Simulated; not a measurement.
# Na: response to strain

Aim: deform Na (equal xy, yz and zx engineering shear strains of +3 %) and compute stress, forces and field gradients with LAPW, PAW and all-electron datasets made for the crystal.

Method: DFT PBE, scalar-relativistic.

### 1 Starting point

The structure is cubic, space group Im-3m (No. 229). Conventional cell: a = 4.235 Å, b = 4.235 Å, c = 4.235 Å, α = 90.00°, β = 90.00°, γ = 90.00°. Na (site symmetry m-3m) is surrounded by 8 Na at 3.67 Å.

As a file:

```cif
data_structure
_symmetry_space_group_name_H-M 'P 1'
_symmetry_Int_Tables_number 1
_cell_length_a 3.6676
_cell_length_b 3.6676
_cell_length_c 3.6676
_cell_angle_alpha 109.471
_cell_angle_beta 109.471
_cell_angle_gamma 109.471
_cell_volume 37.98
loop_
_atom_site_label
_atom_site_type_symbol
_atom_site_fract_x
_atom_site_fract_y
_atom_site_fract_z
_atom_site_occupancy
Na1 Na 0.00000 0.00000 0.00000 1
```

### 2 The deformed structure

Space group Im-3m before, R-3m after.

### 3 Full-potential LAPW

File input.yaml:

```yaml
crystal:
  lattice:
    - [-2.053975, 2.1175, 2.1175]
    - [2.1175, -2.053975, 2.1175]
    - [2.1175, 2.1175, -2.053975]
  atoms:
    - { symbol: Na, position: [0.0, 0.0, 0.0] }
kpoints:
  mp_grid: { grid: [12, 12, 12] }
  band_path:
    path:
      - [0.0, 0.0, 0.0]
      - [0.0, 0.0, 0.5]
      - [-0.5, 0.5, 0.5]
      - [-0.7422118581, 0.2577881419, 0.2577881419]
      - [0.2577881419, 0.2577881419, 0.2577881419]
      - [0.0, 0.0, 0.0]
      - [-0.5, 0.0, 0.5]
    npoints: 5
scf:
  occupations: { method: fermi_dirac, width: 0.05 }
hamiltonian:
  xc: pbe
  pseudopotentials: { kind: all_electron, lapw: { basis_error: 0.00025 } }
output:
  forces: true
  stress: true
  eigenvalues: true
```

The run is started by

```
dft run input.yaml --threads 1 --pin off --max-ram 3072MiB --backend cpu --events-out ev --progress --plain --runs-dir out
```

The program printed, cut to the lines that bear on the results:

```text
LAPW: plane waves up to 5.090 Å⁻¹, error target 2.5e-4 eV per atom; small_component_spin mean_spin; Na in spheres of 1.816 Å, 9 of its electrons in bands, Dirac shells []
[...]
Pseudopotentials: kind: all_electron
Pseudopotential: Na, LAPW, valence charge 9, Koelling and Harmon's equation, gaussian nucleus
Functional definition: PBE
[...]
Crystal: 1 atoms, lattice volume = 37.952 Å³
Basis set: ecut = 98.69661201285487 eV, 81 PW (Γ), exchange–correlation at level 2
Bands: 9, of which v1, the nominal top of the filled ones, is band 5 counted from 1 (4 counted from 0)
Symmetry: 12 space group operations
Space group: R-3m (ITA 166), of the structure as read, at distance tolerance 3.4e-5 Å
k-points: 189 of 1728
[...]
SCF iter   1: F=—  HF=-4420.072009 eV  |F-HF|=—  |Δ(HF+E_count)|=         —  Δρ=2.10e-3  dr2=2.20e-3  ethr=2.45e-5  ⟨swp⟩=4.0  Hψ=13945  notcnv=0
[...]
SCF iter   6: F=-4420.071507 eV  HF=-4420.071507 eV  |F-HF|=2.64e-8  |Δ(HF+E_count)|=   1.41e-7  Δρ=1.09e-5  dr2=4.83e-8  ethr=1.33e-8  ⟨swp⟩=2.0  Hψ=4882  notcnv=0
[...]
NSCF: frozen V_eff on 31 k-points
SCF converged after 6 iterations
Free energy (F): -4420.071507 eV
[...]
E sigma→0 (E₀):  -4420.069116 eV
Entropy (-TS):   -0.004783 eV (-4.783 meV/atom)
Fermi energy:    1.471322 eV
[...]
--- Forces (eV/Å), atoms counted from 1 ---
  atom   1  Na     0.00000000    -0.00000000     0.00000000
[...]
--- Stress (GPa, compression-positive) ---
       -0.174506      -0.136377      -0.136377
       -0.136377      -0.174506      -0.136377
       -0.136377      -0.136377      -0.174506
  P = ⅓ Tr σ = -0.1745 GPa (-1.745 kbar)
--- Band table (eV; the first three rows and the last of 189) ---
  k-point 0: bands = ["-51.5235", "-23.4293", "-23.4293", "-23.4284", "-1.7283", "12.8431", "12.8431", "13.2185", "14.2051"]
[...]
```

Run time: 6.7 s. Hardware: 1 thread of AMD EPYC 7B13 (Zen 3), shared host; peak memory 0.29 GiB.

In short: pressure -0.17 GPa; no gap.

### 4 PAW with frozen cores

File input.yaml:

```yaml
crystal:
  lattice:
    - [-2.053975, 2.1175, 2.1175]
    - [2.1175, -2.053975, 2.1175]
    - [2.1175, 2.1175, -2.053975]
  atoms:
    - { symbol: Na, position: [0.0, 0.0, 0.0] }
kpoints:
  mp_grid: { grid: [12, 12, 12] }
scf:
  occupations: { method: fermi_dirac, width: 0.05 }
hamiltonian:
  xc: pbe
  pseudopotentials: { kind: paw }
output:
  forces: true
  stress: true
  eigenvalues: true
  efg: { contact_densities: true }
  write_density: true
  write_potential: true
  elf: true
  volumetric_format: npy
```

The run is started by

```
dft run input.yaml --threads 1 --pin off --max-ram 3072MiB --backend cpu --events-out ev --progress --plain --runs-dir out
```

The program printed:

```text
Engine: dft
Pseudopotentials: kind: paw
Pseudopotential: Na, paw, valence charge 9, recommended cutoff 420 eV (normal)
Functional definition: PBE
  parameter kappa = 0.804
  parameter beta = 0.06672455060314922
  exchange = pbe_x(kappa = kappa, mu = beta*pi^2/3)
  correlation = pbe_c(beta = beta)
Crystal: 1 atoms, lattice volume = 37.952 Å³
Basis set: ecut = 420 eV, 713 PW (Γ), exchange–correlation on 50×50×50 points (8 copies of the dense FFT grid, shifted against one another)
Bands: 9, of which v1, the nominal top of the filled ones, is band 5 counted from 1 (4 counted from 0)
Symmetry: 12 space group operations
Space group: R-3m (ITA 166), of the structure as read, at distance tolerance 3.4e-5 Å
k-points: 189 of 1728
Non-local potential: Na, projectors of the file, l = 0: 3, l = 1: 2, l = 2: 1
PAW form: soft (Blöchl's): semilocal exchange-correlation on the pseudo side does not see the compensation charge
PAW one-centre angular grid: Na, 110 points (default); XC on 64 Gauss nodes
Initial density: superposition of atomic densities (neutral atoms: chi_scale 0, normalization atom), corrected by the library's trained network
Initial wavefunctions: pseudopotential atomic-orbital guess
Functional: x = pbe(κ = 0.804, μ = 0.2195149727645171), c = pbe(β = 0.06672455060314922)
SCF iter   1: F=—  HF=-1486.414481 eV  |F-HF|=—  |Δ(HF+E_count)|=         —  Δρ=4.83e-4  dr2=4.62e-5  ethr=1.77e-3  ⟨swp⟩=5.1  Hψ=11105  notcnv=0
preconditioner: auto → Kerker (q_TF=auto, 2.146 Å⁻¹)  [metal: Δε(μ)=0.033 eV  Ē_g=7.742 eV  σ=0.050 eV  W_gap=0.16  n_scr=12 (ndim 8)  ℏωp=6.0 eV  f_vac=0.000  D(μ)=0.60/eV (n_scr^D=0)]
SCF iter   2: F=—  HF=-1486.414359 eV  |F-HF|=—  |Δ(HF+E_count)|=   1.22e-4  Δρ=1.56e-4  dr2=7.64e-6  ethr=5.13e-7  ⟨swp⟩=2.1  Hψ=4169  notcnv=0
SCF iter   3: F=—  HF=-1486.414378 eV  |F-HF|=—  |Δ(HF+E_count)|=   1.91e-5  Δρ=8.75e-5  dr2=3.40e-6  ethr=8.49e-8  ⟨swp⟩=2.3  Hψ=2328  notcnv=0
SCF iter   4: F=—  HF=-1486.414385 eV  |F-HF|=—  |Δ(HF+E_count)|=   6.26e-6  Δρ=3.24e-5  dr2=4.61e-7  ethr=3.78e-8  ⟨swp⟩=2.0  Hψ=2124  notcnv=0
iter 5 did not close the SCF: its close was put off for the readings that it lacked (scf_convergence_deferred on its scf_iter line)
SCF iter   5: F=-1486.414385 eV  HF=-1486.414385 eV  |F-HF|=2.42e-8  |Δ(HF+E_count)|=   1.05e-7  Δρ=1.17e-5  dr2=2.59e-8  ethr=5.12e-9  ⟨swp⟩=2.4  Hψ=2504  notcnv=0
SCF iter   6: F=-1486.414385 eV  HF=-1486.414385 eV  |F-HF|=4.18e-10  |Δ(HF+E_count)|=   7.69e-9  Δρ=2.70e-6  dr2=1.58e-9  ethr=2.88e-10  ⟨swp⟩=5.4  Hψ=8265  notcnv=0
SCF 1 converged in 6 iterations: F = -1486.414385 eV  dr2 = 1.58e-9
SCF converged after 6 iterations
Free energy (F): -1486.414385 eV
Harris-Foulkes:  -1486.414385 eV  (|F-HF|=4.18e-10)
Internal energy: -1486.409601 eV  (E = F + TS)
E sigma→0 (E₀):  -1486.411993 eV
Entropy (-TS):   -0.004784 eV (-4.784 meV/atom)
Fermi energy:    1.614060 eV
--- Per-component energies (eV) ---
  E_band       = -242.146363
  E_kinetic    = 120.111662
  E_local      = -1449.812473  (includes V_loc(G=0)·N_el)
  E_nonlocal   = 115.090945
  E_hartree    = 530.808515
  E_xc         = -38.315822
  E_vxc        = -49.229365  (∫ρ·V_xc dr)
  E_paw        = -263.164583  (= ΣΔE_a)
  E_vpaw       = -39.925199  (= ΣTr[D̂ρ^β])
  E_aug_tail   = -0.000031  (compensation charges beyond the density's cutoff)
  E_ewald      = -501.127814
  E_smearing   = -0.004784  (= −TS)
  E_closure    = 0.000000  (closes the sum)
  Σ components = -1486.414385   (vs F -1486.414385, Δ=0.00e0)
--- Forces (eV/Å), atoms counted from 1 ---
  atom   1  Na     0.00000000    -0.00000000    -0.00000000
  max |Σ_I F_I| component: 8.22e-33 eV/Å
--- Stress (GPa, compression-positive) ---
       -0.183988      -0.136334      -0.136334
       -0.136334      -0.183988      -0.136334
       -0.136334      -0.136334      -0.183988
  P = ⅓ Tr σ = -0.1840 GPa (-1.840 kbar)
--- PAW observables at the nuclei: V_zz in 10²¹ V/m², potentials from the cell's mean, atoms counted from 1 ---
  atom   1  Na V_zz =    -0.048151   η = 0.0000   by run symmetry: allowed
            electrostatic potential = -971.397467 V   contact ρ = 5906.757603 e/Å³
--- Band table (eV; the first three rows and the last of 189) ---
  k-point 0: bands = ["-51.3766", "-23.2818", "-23.2818", "-23.2807", "-1.5850", "12.9861", "12.9861", "13.3613", "14.3470"]
  k-point 1: bands = ["-51.3765", "-23.2836", "-23.2818", "-23.2817", "-1.4682", "11.3945", "12.3510", "12.8190", "13.5219"]
  k-point 2: bands = ["-51.3762", "-23.2893", "-23.2835", "-23.2818", "-1.1195", "9.2936", "11.4877", "12.1200", "12.5796"]
  k-point 188: bands = ["-51.3734", "-23.3085", "-23.3085", "-23.2994", "6.1304", "6.1304", "6.4305", "6.4305", "6.5261"]
```

It took 4 s on 1 thread of AMD EPYC 7B13 (Zen 3), shared host; peak memory 0.41 GiB.

This run gives: pressure -0.18 GPa; no gap; Vzz Na -0.05 (η = 0.00) (10²¹ V/m²).

The fields are shown in the conventional cell of this run's space group, carried over from its grid by interpolation.

Density in a lattice plane of the grid's cell (edges 5.90 and 3.78 Å, at 0.000 of the third edge), which holds Na.

Values in e/Å³, 8 rows by 12 columns:
```
 6.32  1.35  0.06  0.03  0.03  0.03  0.03  0.03  0.03  0.03  0.06  1.35
 0.14  0.07  0.03  0.03  0.03  0.03  0.03  0.03  0.03  0.03  0.03  0.07
 0.03  0.03  0.03  0.03  0.03  0.03  0.03  0.03  0.03  0.03  0.03  0.03
 0.03  0.03  0.03  0.03  0.03  0.03  0.03  0.03  0.03  0.03  0.03  0.03
 0.03  0.03  0.03  0.03  0.03  0.03  0.03  0.03  0.03  0.03  0.03  0.03
 0.14  0.07  0.03  0.03  0.03  0.03  0.03  0.03  0.03  0.03  0.03  0.07
 6.32  1.35  0.06  0.03  0.03  0.03  0.03  0.03  0.03  0.03  0.06  1.35
20.73  5.72  0.12  0.03  0.03  0.03  0.03  0.03  0.03  0.03  0.12  5.72
```
Columns run along the first of these edges and rows up along the second, over one cell in 12 and 8 even steps from the bottom left corner. Atoms in the plane (fractional): Na at (0.00, 0.00).

ELF in the same plane.

Ten even steps from '0' (0.03) to '9' (0.58):
```
799500268888888886200599
985100478887778887400158
100003688876667888630000
000136888876667888863100
334678998876667889987643
777889998876667889998877
334678998876667889987643
000136888876667888863100
100003688876667888630000
985100478887778887400158
799500268888888886200599
259700268998889986200795
```
Columns run along the first of these edges and rows up along the second, over one cell in 24 and 12 even steps from the bottom left corner. Atoms in the plane (fractional): Na at (0.00, 0.00).

Both are smooth fields of the valence electrons: close to the nuclei they are not physical.

Maxima of ELF outside the ion cores: 0.54 between the atoms, 2.3 Å from Na.

### 5 All-electron PAW on datasets made for the crystal

Edit input.yaml of step 4 so:

```diff
@@ -13,3 +13,3 @@
   xc: pbe
-  pseudopotentials: { kind: paw }
+  pseudopotentials: { kind: all_electron, datasets: crystal }
 output:
@@ -19,5 +19 @@
   efg: { contact_densities: true }
-  write_density: true
-  write_potential: true
-  elf: true
-  volumetric_format: npy
```

The run is started by

```
dft run input.yaml --threads 1 --pin off --max-ram 3072MiB --backend cpu --events-out ev --progress --plain --runs-dir out
```

The program printed, cut to the lines that bear on the results:

```text
[...]
Pseudopotentials: kind: all_electron
Pseudopotential: Na, paw, valence charge 9, recommended cutoff 160 eV (normal), Koelling and Harmon's equation, gaussian nucleus
Functional definition: PBE
[...]
Crystal: 1 atoms, lattice volume = 37.952 Å³
Basis set: ecut = 160 eV, 177 PW (Γ), exchange–correlation on 30×30×30 points (8 copies of the dense FFT grid, shifted against one another)
Bands: 9, of which v1, the nominal top of the filled ones, is band 5 counted from 1 (4 counted from 0)
Symmetry: 12 space group operations
Space group: R-3m (ITA 166), of the structure as read, at distance tolerance 3.4e-5 Å
k-points: 189 of 1728
[...]
SCF iter   1: F=—  HF=-4420.077123 eV  |F-HF|=—  |Δ(HF+E_count)|=         —  Δρ=3.53e-3  dr2=9.69e-3  ethr=1.08e-4  ⟨swp⟩=4.0  Hψ=11537  notcnv=0
[...]
In the spheres:  the bands' charges fall short by 4.1e-6 e at most (sound up to 1e-3)
Fermi energy:    1.471411 eV
[...]
  The terms above E_closure are by the made datasets' own strengths, without shells solved beside the bands.
--- Forces (eV/Å), atoms counted from 1 ---
  atom   1  Na     0.00000000    -0.00000000     0.00000000
[...]
--- Stress (GPa, compression-positive) ---
       -0.174599      -0.136458      -0.136458
       -0.136458      -0.174599      -0.136458
       -0.136458      -0.136458      -0.174599
  P = ⅓ Tr σ = -0.1746 GPa (-1.746 kbar)
--- PAW observables at the nuclei: V_zz in 10²¹ V/m², potentials from the cell's mean, atoms counted from 1 ---
  atom   1  Na V_zz =    -0.050839   η = 0.0000   by run symmetry: allowed
            electrostatic potential = -971.363970 V   contact ρ = 5909.597876 e/Å³
--- Band table (eV; the first three rows and the last of 189) ---
  k-point 0: bands = ["-51.5237", "-23.4296", "-23.4296", "-23.4287", "-1.7283", "12.8430", "12.8430"]
[...]
```

Run time: 7.4 s. Hardware: 1 thread of AMD EPYC 7B13 (Zen 3), shared host; peak memory 0.35 GiB.

Result: pressure -0.17 GPa; no gap; Vzz Na -0.05 (η = 0.00) (10²¹ V/m²).

### 6 Side by side

Stress (GPa, compression positive):

| method | xx | yy | zz | yz | xz | xy |
| --- | --- | --- | --- | --- | --- | --- |
| LAPW | -0.17 | -0.17 | -0.17 | -0.14 | -0.14 | -0.14 |
| PAW | -0.18 | -0.18 | -0.18 | -0.14 | -0.14 | -0.14 |
| crystal datasets | -0.17 | -0.17 | -0.17 | -0.14 | -0.14 | -0.14 |

```
          method  pressure (GPa)  Vzz Na (10²¹ V/m²)  SCF cycles, all passes
            LAPW           -0.17                   –                       6
             PAW           -0.18               -0.05                       6
crystal datasets           -0.17               -0.05                      13
```

### 7 What came out

| quantity | value |
| --- | --- |
| pressure | LAPW -0.17, PAW -0.18, crystal datasets -0.17 GPa |
| largest shear or deviatoric stress (LAPW) | 0.14 GPa |

In words: The largest part of the stress beyond the pressure is 0.14 GPa in size. No run of the undeformed cell stands beside it, so the pressure holds what the given cell had before the change. PAW: stress within 0.01 GPa of LAPW. Crystal datasets: stress within 0.01 GPa of LAPW.
